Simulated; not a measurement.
# SnH2− (quartet): one geometry, many settings

Aim: run SnH2− (quartet) at one geometry under a spread of methods and options, and see what each costs and gives.

The runs use an electronic-structure code, Gaussian basis; the settings change from run to run.

14 further runs of the same task are left out: 4 that didn't finish, 10 set aside as unsound or not needed.

### Step 1. The system

The geometry is a PBE0/def2-TZVPD stationary point (not a proven minimum) of the parent state, kept for this charge and spin. No spin-orbit coupling is included. Elements past krypton take def2 core potentials.

3 atoms, charge -1, spin multiplicity 4.

Atoms are counted from 1 here; the program's logs count them from 0.

Bond lengths: Sn1–H2 1.804 Å, Sn1–H3 1.804 Å. Angles: H2–Sn1–H3 91.1°.

### Step 2. CCSD/def2-mTZVP

Contents of in.yaml:

```yaml
crystal:
  periodic: [false, false, false]
  atoms:
    - {symbol: Sn, position_ang: [0.000000, -0.021089, 0.000000]}
    - {symbol: H, position_ang: [0.000000, 1.241896, -1.288086]}
    - {symbol: H, position_ang: [0.000000, 1.241874, 1.288107]}
basis:
  gaussian: {orbitals: def2-mTZVP}
total_charge: -1
magnetization: {spin_polarized: true, initial_magnetization: 3}
hamiltonian: {xc: {name: PBE}}
correlation: {method: ccsd, electrons: valence}
accuracy: high
scf: {omitted_lower_state_checks: [cluster_reference]}
```

Command:

```sh
> dft run in.yaml --threads 1 --pin off --events-out ev --progress --plain --max-ram 2393MiB
```

The program printed, shortened:

```text
Functional definition: PBE
  name "PBE"
  cite "Perdew, Burke & Ernzerhof, Phys. Rev. Lett. 77, 3865 (1996) doi:10.1103/PhysRevLett.77.3865"
  parent pbe
[...]
880 factors; integrals over basis functions are off by at most 3.5e-9 eV
[...]
mean field -5859.74037410 eV, -215.3414868734 hartree, gradient 1.4e-8 eV, S^2 3.751866; 9 other end points of the search recorded, 0 dependent functions left out
4 core orbitals not correlated: weight in the atoms' cores, before any rotation towards them, 1.000 or more for the frozen orbitals, at most 0.000 for the correlated occupied ones
reference -5832.60648416 eV, -214.3443348104 hartree; 10, 7 occupied and 28, 31 virtual orbitals, 880 factors
second order -3.60823257 eV of doubles, -0.40511406 eV of singles
cycle   1  -4.15657226 eV  change   -1.4e-1 eV  update   6.4e-2
[...]
cycle  23  -4.37373652 eV  change   7.9e-10 eV  update  9.7e-10
Total energy: -5836.98022069 eV, -214.5050666630 hartree
Checks for a lower state left out: cluster_reference
```

Wall time 23 s (1 thread of Arm Neoverse N1, shared host).

From the report: ⟨S²⟩ of the determinant 3.752 (pure quartet: 3.75); correlation -4.3737 eV; T1 0.023; largest double amplitude 0.07. The orbitals are Kohn-Sham ones, so correlation energy and T1 don't compare with those on Hartree-Fock orbitals.

### Step 3. NEVPT2(5,7)/def2-SVP

Contents of in.yaml:

```yaml
crystal:
  periodic: [false, false, false]
  atoms:
    - {symbol: Sn, position_ang: [0.000000, -0.021089, 0.000000]}
    - {symbol: H, position_ang: [0.000000, 1.241896, -1.288086]}
    - {symbol: H, position_ang: [0.000000, 1.241874, 1.288107]}
basis:
  gaussian: {orbitals: def2-SVP}
total_charge: -1
magnetization: {spin_polarized: false, initial_magnetization: 3}
correlation: {method: sc_nevpt2, electrons: outside_noble_gas, active_space: {window: {electrons: 5, orbitals: 7}}}
```

Launched as before.

The program printed, shortened:

```text
Functional definition: HF
  name "HF"
  cite "Fock, Z. Phys. 61, 126 (1930) doi:10.1007/BF01340294"
  parent pbe
[...]
444 factors; integrals over basis functions are off by at most 5.4e-4 eV
[...]
mean field -5832.78287133 eV, -214.3508169192 hartree, gradient 3.0e-6 eV, S^2 3.750000; 2 other end points of the search recorded, 0 dependent functions left out
reference -5832.78287133 eV, -214.3508169192 hartree; 14, 11 occupied and 22, 25 virtual orbitals, 444 factors
state -5833.48808163 eV, -214.3767329198 hartree
state -5833.48808163 eV, -214.3767329198 hartree; corrected -5834.78076697 eV, -214.4242382298 hartree
state -5833.47068261 eV, -214.3760935175 hartree
state -5833.47068261 eV, -214.3760935175 hartree; corrected -5834.83953056 eV, -214.4263977520 hartree
state -5833.47068261 eV, -214.3760935175 hartree; corrected -5834.83953056 eV, -214.4263977520 hartree
WARN: the results are in doubt because another end's mean lies 0.017 eV lower, and its corrected mean 0.059 eV higher
Total energy: -5834.83953056 eV, -214.4263977520 hartree
In doubt: another end's mean lies 0.017 eV lower, and its corrected mean 0.059 eV higher
```

Wall time 7 s (1 thread of Arm Neoverse N1, shared host).

From the report: 135 determinants; active occupations 1.96, 1.01, 1.00, 0.99, 0.03, 0.01, 0.00. Mind the lines of doubt at the end of the log.

### Step 4. NEVPT2(11,8)/def2-SVP

Contents of in.yaml:

```yaml
crystal:
  periodic: [false, false, false]
  atoms:
    - {symbol: Sn, position_ang: [0.000000, -0.021089, 0.000000]}
    - {symbol: H, position_ang: [0.000000, 1.241896, -1.288086]}
    - {symbol: H, position_ang: [0.000000, 1.241874, 1.288107]}
basis:
  gaussian: {orbitals: def2-SVP, fitting: {mean_field: def2-universal-jkfit}}
total_charge: -1
magnetization: {spin_polarized: false, initial_magnetization: 3}
correlation: {method: sc_nevpt2, electrons: valence, active_space: {window: {electrons: 11, orbitals: 8}}}
```

The command is unchanged.

The program printed:

```text
Functional definition: HF
  name "HF"
  cite "Fock, Z. Phys. 61, 126 (1930) doi:10.1007/BF01340294"
  parent pbe
  exchange = exact_x
  correlation = 0
254 factors; integrals over basis functions are off by at most 4.1e-1 eV
mean field evaluation 1: about -5831.8497 eV, gradient 1.1e1 eV
mean field evaluation 2: about -5832.6701 eV, gradient 4.5e0 eV
mean field evaluation 4: about -5832.7782 eV, gradient 3.8e-1 eV
mean field evaluation 8: about -5832.0495 eV, gradient 3.8e0 eV
mean field -5832.78268829 eV, -214.3508101927 hartree, gradient 1.8e-6 eV, S^2 3.750000; 2 other end points of the search recorded, 0 dependent functions left out
reference -5832.78268829 eV, -214.3508101927 hartree; 14, 11 occupied and 22, 25 virtual orbitals, 254 factors
state -5833.34510788 eV, -214.3714787314 hartree
state -5833.34510788 eV, -214.3714787314 hartree; corrected -5835.49431981 eV, -214.4504608128 hartree
Total energy: -5835.49431981 eV, -214.4504608128 hartree
```

It took 1.7 s on 1 thread of Arm Neoverse N1, shared host.

From the report: 160 determinants; active occupations 2.00, 2.00, 1.99, 1.96, 1.01, 1.00, 0.99, 0.04.

### Step 5. CCSD(T) on UHF/def2-SVP

Contents of in.yaml:

```yaml
crystal:
  periodic: [false, false, false]
  atoms:
    - {symbol: Sn, position_ang: [0.000000, -0.021089, 0.000000]}
    - {symbol: H, position_ang: [0.000000, 1.241896, -1.288086]}
    - {symbol: H, position_ang: [0.000000, 1.241874, 1.288107]}
basis:
  gaussian: {orbitals: def2-SVP}
total_charge: -1
magnetization: {spin_polarized: true, initial_magnetization: 3}
correlation: {method: ccsd_t, electrons: outside_noble_gas}
scf: {omitted_lower_state_checks: [cluster_reference]}
```

Same command.

The program printed, shortened:

```text
Functional definition: HF
  name "HF"
  cite "Fock, Z. Phys. 61, 126 (1930) doi:10.1007/BF01340294"
  parent pbe
[...]
444 factors; integrals over basis functions are off by at most 5.4e-4 eV
[...]
mean field -5832.89286887 eV, -214.3548592541 hartree, gradient 2.6e-6 eV, S^2 3.761798; 2 other end points of the search recorded, 0 dependent functions left out
9 core orbitals not correlated: weight in the atoms' cores, before any rotation towards them, 0.999 or more for the frozen orbitals, at most 0.001 for the correlated occupied ones
reference -5832.89286887 eV, -214.3548592541 hartree; 5, 2 occupied and 22, 25 virtual orbitals, 444 factors
second order -1.83641035 eV of doubles, -0.00000000 eV of singles
cycle   1  -2.22987786 eV  change   -3.9e-1 eV  update   5.8e-2
[...]
cycle  10  -2.43912948 eV  change   -5.2e-6 eV  update   5.6e-6
perturbative correction -0.05770481 eV, -0.0021206127 hartree
Total energy: -5835.38970316 eV, -214.4466162220 hartree
Checks for a lower state left out: cluster_reference
```

Wall time 1.1 s (1 thread of Arm Neoverse N1, shared host).

From the report: ⟨S²⟩ of the determinant 3.762 (pure quartet: 3.75); correlation -2.4968 eV; T1 0.019; largest double amplitude 0.10.

### Step 6. CASSCF(7,5)/def2-SVP

Contents of in.yaml:

```yaml
crystal:
  periodic: [false, false, false]
  atoms:
    - {symbol: Sn, position_ang: [0.000000, -0.021089, 0.000000]}
    - {symbol: H, position_ang: [0.000000, 1.241896, -1.288086]}
    - {symbol: H, position_ang: [0.000000, 1.241874, 1.288107]}
basis:
  gaussian: {orbitals: def2-SVP}
total_charge: -1
magnetization: {spin_polarized: false, initial_magnetization: 3}
correlation: {active_space: {window: {electrons: 7, orbitals: 5}}}
accuracy: high
```

The command is unchanged.

The program printed:

```text
Functional definition: HF
  name "HF"
  cite "Fock, Z. Phys. 61, 126 (1930) doi:10.1007/BF01340294"
  parent pbe
  exchange = exact_x
  correlation = 0
829 factors; integrals over basis functions are off by at most 2.6e-9 eV
mean field evaluation 1: about -5831.7396 eV, gradient 1.1e1 eV
mean field evaluation 2: about -5831.8564 eV, gradient 1.1e1 eV
mean field evaluation 4: about -5832.7513 eV, gradient 1.1e0 eV
mean field evaluation 8: about -5832.7825 eV, gradient 1.3e-1 eV
mean field evaluation 16: about -5832.7830 eV, gradient 1.5e-8 eV
mean field -5832.78298625 eV, -214.3508211424 hartree, gradient 2.3e-8 eV, S^2 3.750000; 2 other end points of the search recorded, 0 dependent functions left out
reference -5832.78298625 eV, -214.3508211424 hartree; 14, 11 occupied and 22, 25 virtual orbitals, 829 factors
state -5832.79159140 eV, -214.3511373756 hartree
Total energy: -5832.79159140 eV, -214.3511373756 hartree
```

Run time: 1.7 s. Hardware: 1 thread of Arm Neoverse N1, shared host.

From the report: 10 determinants; active occupations 2.00, 2.00, 1.00, 1.00, 1.00.

### Step 7. NEVPT2(7,7)/def2-mTZVP

in.yaml: that of step 6 with these lines changed.

```diff
@@ -7,6 +7,7 @@
 basis:
-  gaussian: {orbitals: def2-SVP}
+  gaussian: {orbitals: def2-mTZVP}
 total_charge: -1
 magnetization: {spin_polarized: false, initial_magnetization: 3}
-correlation: {active_space: {window: {electrons: 7, orbitals: 5}}}
+correlation: {method: sc_nevpt2, electrons: outside_noble_gas, active_space: {window: {electrons: 7, orbitals: 7}}}
 accuracy: high
+scf: {lower_state_search: off}
```

Launched as before.

The program printed, shortened:

```text
Functional definition: HF
  name "HF"
  cite "Fock, Z. Phys. 61, 126 (1930) doi:10.1007/BF01340294"
  parent pbe
[...]
880 factors; integrals over basis functions are off by at most 3.5e-9 eV
[...]
mean field -5833.14152442 eV, -214.3639971772 hartree, gradient 4.0e-8 eV, S^2 3.750000; 0 other end points of the search recorded, 0 dependent functions left out
reference -5833.14152442 eV, -214.3639971772 hartree; 14, 11 occupied and 28, 31 virtual orbitals, 880 factors
state -5834.10984166 eV, -214.3995821794 hartree
state -5834.10984166 eV, -214.3995821794 hartree; corrected -5835.08275735 eV, -214.4353361714 hartree
Total energy: -5835.08275735 eV, -214.4353361714 hartree
Checks for a lower state left out: stability, starts, cluster_reference, orbital_swaps, neighbouring_geometries, increment
```

Run time: 4 s. Hardware: 1 thread of Arm Neoverse N1, shared host.

From the report: 135 determinants; active occupations 1.98, 1.95, 1.01, 1.00, 0.99, 0.05, 0.01.

### Step 8. HF/def2-mTZVP

in.yaml: that of step 7 with these lines changed.

```diff
@@ -10,4 +10,4 @@
 magnetization: {spin_polarized: false, initial_magnetization: 3}
-correlation: {method: sc_nevpt2, electrons: outside_noble_gas, active_space: {window: {electrons: 7, orbitals: 7}}}
+hamiltonian: {xc: hf}
 accuracy: high
-scf: {lower_state_search: off}
+output: {orbitals: {seedname: orbitals}}
```

The command is unchanged.

The program printed:

```text
Functional definition: HF
  name "HF"
  cite "Fock, Z. Phys. 61, 126 (1930) doi:10.1007/BF01340294"
  parent pbe
  exchange = exact_x
  correlation = 0
880 factors; integrals over basis functions are off by at most 3.5e-9 eV
mean field evaluation 1: about -5831.2647 eV, gradient 1.4e1 eV
mean field evaluation 2: about -5831.5511 eV, gradient 1.4e1 eV
mean field evaluation 4: about -5833.0693 eV, gradient 1.4e0 eV
mean field evaluation 8: about -5833.1400 eV, gradient 1.8e-1 eV
mean field evaluation 16: about -5833.1415 eV, gradient 1.1e-8 eV
mean field evaluation 32: about -5832.2005 eV, gradient 4.4e0 eV
mean field -5833.14152442 eV, -214.3639971772 hartree, gradient 4.0e-8 eV, S^2 3.750000; 0 other end points of the search recorded, 0 dependent functions left out
reference -5833.14152442 eV, -214.3639971772 hartree; 14, 11 occupied and 28, 31 virtual orbitals, 880 factors
Total energy: -5833.14152442 eV, -214.3639971772 hartree
```

Run time: 2 s. Hardware: 1 thread of Arm Neoverse N1, shared host.

### Step 9. NEVPT4(SD)(7,6)/def2-mTZVP

in.yaml: that of step 8 with these lines changed.

```diff
@@ -10,4 +10,4 @@
 magnetization: {spin_polarized: false, initial_magnetization: 3}
-hamiltonian: {xc: hf}
+correlation: {method: fic_nevpt4_sd, electrons: outside_noble_gas, active_space: {window: {electrons: 7, orbitals: 6}}}
 accuracy: high
-output: {orbitals: {seedname: orbitals}}
+scf: {lower_state_search: light}
```

Launched as before.

The program printed:

```text
Functional definition: HF
  name "HF"
  cite "Fock, Z. Phys. 61, 126 (1930) doi:10.1007/BF01340294"
  parent pbe
  exchange = exact_x
  correlation = 0
880 factors; integrals over basis functions are off by at most 3.5e-9 eV
mean field evaluation 1: about -5831.2647 eV, gradient 1.4e1 eV
mean field evaluation 2: about -5831.5511 eV, gradient 1.4e1 eV
mean field evaluation 4: about -5833.0693 eV, gradient 1.4e0 eV
mean field evaluation 8: about -5833.1400 eV, gradient 1.8e-1 eV
mean field evaluation 16: about -5833.1415 eV, gradient 1.1e-8 eV
mean field evaluation 32: about -5832.0768 eV, gradient 1.4e0 eV
mean field -5833.14152442 eV, -214.3639971772 hartree, gradient 4.0e-8 eV, S^2 3.750000; 3 other end points of the search recorded, 0 dependent functions left out
reference -5833.14152442 eV, -214.3639971772 hartree; 14, 11 occupied and 28, 31 virtual orbitals, 880 factors
state -5833.67781565 eV, -214.3837055161 hartree
state -5833.67781565 eV, -214.3837055161 hartree; corrected -5835.42994584 eV, -214.4480951131 hartree
Total energy: -5835.42994584 eV, -214.4480951131 hartree
```

Wall time 7.5 s (1 thread of Arm Neoverse N1, shared host).

From the report: 55 determinants; active occupations 1.99, 1.96, 1.01, 1.00, 1.00, 0.04.

### Step 10. CCSDT(Q)/B on UHF/def2-mTZVP

Contents of in.yaml:

```yaml
crystal:
  periodic: [false, false, false]
  atoms:
    - {symbol: Sn, position_ang: [0.000000, -0.021089, 0.000000]}
    - {symbol: H, position_ang: [0.000000, 1.241896, -1.288086]}
    - {symbol: H, position_ang: [0.000000, 1.241874, 1.288107]}
basis:
  gaussian: {orbitals: def2-mTZVP}
total_charge: -1
magnetization: {spin_polarized: true, initial_magnetization: 3}
correlation: {method: ccsdt_q_b, electrons: outside_noble_gas}
```

Same command.

The program printed, shortened:

```text
Functional definition: HF
  name "HF"
  cite "Fock, Z. Phys. 61, 126 (1930) doi:10.1007/BF01340294"
  parent pbe
[...]
859 factors; integrals over basis functions are off by at most 1.6e-7 eV
[...]
mean field -5833.24372303 eV, -214.3677529067 hartree, gradient 3.5e-6 eV, S^2 3.762423; 9 other end points of the search recorded, 0 dependent functions left out
determinant -5833.24372303 eV, -214.3677529067 hartree, with singles and doubles -5835.45398497 eV, -214.4489785348 hartree
determinant -5832.24725930 eV, -214.3311335402 hartree, with singles and doubles -5834.54337259 eV, -214.4155141473 hartree
determinant -5831.04216679 eV, -214.2868472071 hartree, with singles and doubles -5833.72296785 eV, -214.3853648292 hartree
determinant -5830.52859711 eV, -214.2679738695 hartree, with singles and doubles -5832.66748843 eV, -214.3465766759 hartree
determinant -5830.38120306 eV, -214.2625572381 hartree, with singles and doubles -5832.82719096 eV, -214.3524456354 hartree
determinant -5830.29300936 eV, -214.2593161796 hartree, with singles and doubles -5832.69663396 eV, -214.3476477544 hartree
determinant -5830.10003214 eV, -214.2522243975 hartree, with singles and doubles -5832.57649216 eV, -214.3432326244 hartree
9 core orbitals not correlated: weight in the atoms' cores, before any rotation towards them, 0.999 or more for the frozen orbitals, at most 0.001 for the correlated occupied ones
reference -5833.24372303 eV, -214.3677529067 hartree; 5, 2 occupied and 28, 31 virtual orbitals, 859 factors
second order -1.60386657 eV of doubles, -0.00000000 eV of singles
cycle   1  -1.97445501 eV  change   -3.7e-1 eV  update   7.0e-2
[...]
cycle  16  -2.32506972 eV  change   -7.8e-7 eV  update   6.1e-7
perturbative correction -0.00239949 eV, -0.0000881797 hartree
Total energy: -5835.57119224 eV, -214.4532858225 hartree
```

Wall time 15 s (1 thread of Arm Neoverse N1, shared host).

From the report: ⟨S²⟩ of the determinant 3.762 (pure quartet: 3.75); correlation -2.3275 eV; T1 0.027; largest double amplitude 0.10.

### Step 11. The runs in one table

 † marks a result that the program doubts.

```tsv
level	correlated	functions	energy (eV)	time
CCSD/def2-mTZVP (on PBE orbitals)	valence	42	-5836.9802	23 s
NEVPT2(5,7)/def2-SVP †	outside noble gas	36	-5834.8395	7 s
NEVPT2(11,8)/def2-SVP	valence	36	-5835.4943	1.7 s
CCSD(T) on UHF/def2-SVP	outside noble gas	36	-5835.3897	1.1 s
CASSCF(7,5)/def2-SVP		36	-5832.7916	1.7 s
NEVPT2(7,7)/def2-mTZVP	outside noble gas	42	-5835.0828	4 s
HF/def2-mTZVP		42	-5833.1415	2 s
NEVPT4(SD)(7,6)/def2-mTZVP	outside noble gas	42	-5835.4299	7.5 s
CCSDT(Q)/B on UHF/def2-mTZVP	outside noble gas	42	-5835.5712	15 s
```

### Step 12. Results

| quantity | value |
| --- | --- |
| runs | 9 |
| quickest | CCSD(T) on UHF/def2-SVP, 1.1 s |
| slowest | CCSD/def2-mTZVP (on PBE orbitals), 23 s |

**Reading.** Total energies in different bases, with other cores or another treatment of relativity can't be set against each other. CCSD/def2-mTZVP (on PBE orbitals) took 20 times as long as CCSD(T) on UHF/def2-SVP; the jobs differ in more than the method.

The anion's highest level is positive in at least one run, so there the basis alone may hold the extra electron.
